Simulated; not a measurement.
Program: an electronic-structure code.

Input:

```yaml
accuracy: low
crystal:
  lattice:
    - [7.828672, 0.0, 0.0]
    - [0.0, 7.828672, 0.0]
    - [0.0, 0.0, 7.828672]
  atoms:
    - { symbol: Gd, position: [0.74192351, 0.75081086, 0.7380609], spin: 7.0 }
    - { symbol: Lu, position: [0.01456959, -0.0324732, -0.02155375] }
    - { symbol: Al, position: [0.38800521, 0.40144986, 0.37485378] }
    - { symbol: Al, position: [0.38991756, 0.64224881, 0.63776067] }
    - { symbol: Al, position: [0.63390565, 0.61784823, 0.40414655] }
    - { symbol: Al, position: [0.65162599, 0.35455678, 0.6206674] }
    - { symbol: Gd, position: [0.25394988, 0.24859393, 0.77232412], spin: 7.0 }
    - { symbol: Lu, position: [0.5384061, 0.46829123, -0.02792587] }
    - { symbol: Al, position: [0.83578095, 0.8746609, 0.37350909] }
    - { symbol: Al, position: [0.89311344, 0.12429358, 0.6317548] }
    - { symbol: Al, position: [0.13275388, 0.139815, 0.37287617] }
    - { symbol: Al, position: [0.11950829, 0.8988267, 0.63535425] }
    - { symbol: Gd, position: [0.23189092, 0.75216428, 0.26585899], spin: 7.0 }
    - { symbol: Lu, position: [0.47791724, 0.02569192, 0.46433798] }
    - { symbol: Al, position: [0.88870377, 0.34591316, 0.8642736] }
    - { symbol: Al, position: [0.87672443, 0.63240786, 0.09818598] }
    - { symbol: Al, position: [0.12741459, 0.62168797, 0.89422952] }
    - { symbol: Al, position: [0.11546985, 0.36716886, 0.14391819] }
    - { symbol: Gd, position: [0.81429121, 0.30662054, 0.28548694], spin: 7.0 }
    - { symbol: Lu, position: [0.01911116, 0.52170707, 0.54685063] }
    - { symbol: Al, position: [0.37654458, 0.87559461, 0.88103572] }
    - { symbol: Al, position: [0.36812488, 0.0939712, 0.13017923] }
    - { symbol: Al, position: [0.57763791, 0.10595195, 0.82501597] }
    - { symbol: Al, position: [0.57665569, 0.79155554, 0.11745716] }
    - { symbol: Li, position: [0.68387697, 0.08196079, 0.08794614] }
magnetization:
  spin_polarized: true
basis:
  ecutwfc: 420.0
kpoints:
  mp_grid: { grid: [2, 2, 2] }
hamiltonian:
  xc: pbesol
scf:
  occupations: { method: fermi_dirac, width: 0.05 }
  lower_state_search: "off"
  max_iter: 2
md:
  timestep: 1
  n_steps: 25
  ensemble: nvt_langevin
  temperature: 1260.0
  initial_velocities: maxwell_boltzmann
  seed: 170373
  friction: 0.005
```

Launched with:

```bash
$ dft run input.yaml --threads 4 --pin off --max-ram 10240MiB --backend cpu --events-out ev --progress --plain --runs-dir out
```

Does this input run?

No converged result was reached.

```
[...]
Error: did not converge after 2 iterations: onsite_residual = 7.04e1 (threshold 1.00e-7), under the density mixer `msr1`, which `scf.mixing.algorithm: auto` chose by the deck's other keys (type `scf.mixing.algorithm: msr1` to keep it); raise `scf.max_iter`, which need not help a stalled SCF, or adjust the mixing (`scf.mixing`) or, under a smearing, its width (`scf.occupations.width`, in either direction: another width is another result); this run sums exchange and correlation on more points …
```

Cost: the run behind this (25 atoms in its input, 2 SCF iterations) lasted 6.2 s of wall time on 4 threads of Intel Xeon 6975P-C (Granite Rapids), with a peak memory of 2.2 GiB. The host was shared with other jobs. The program was a development build.
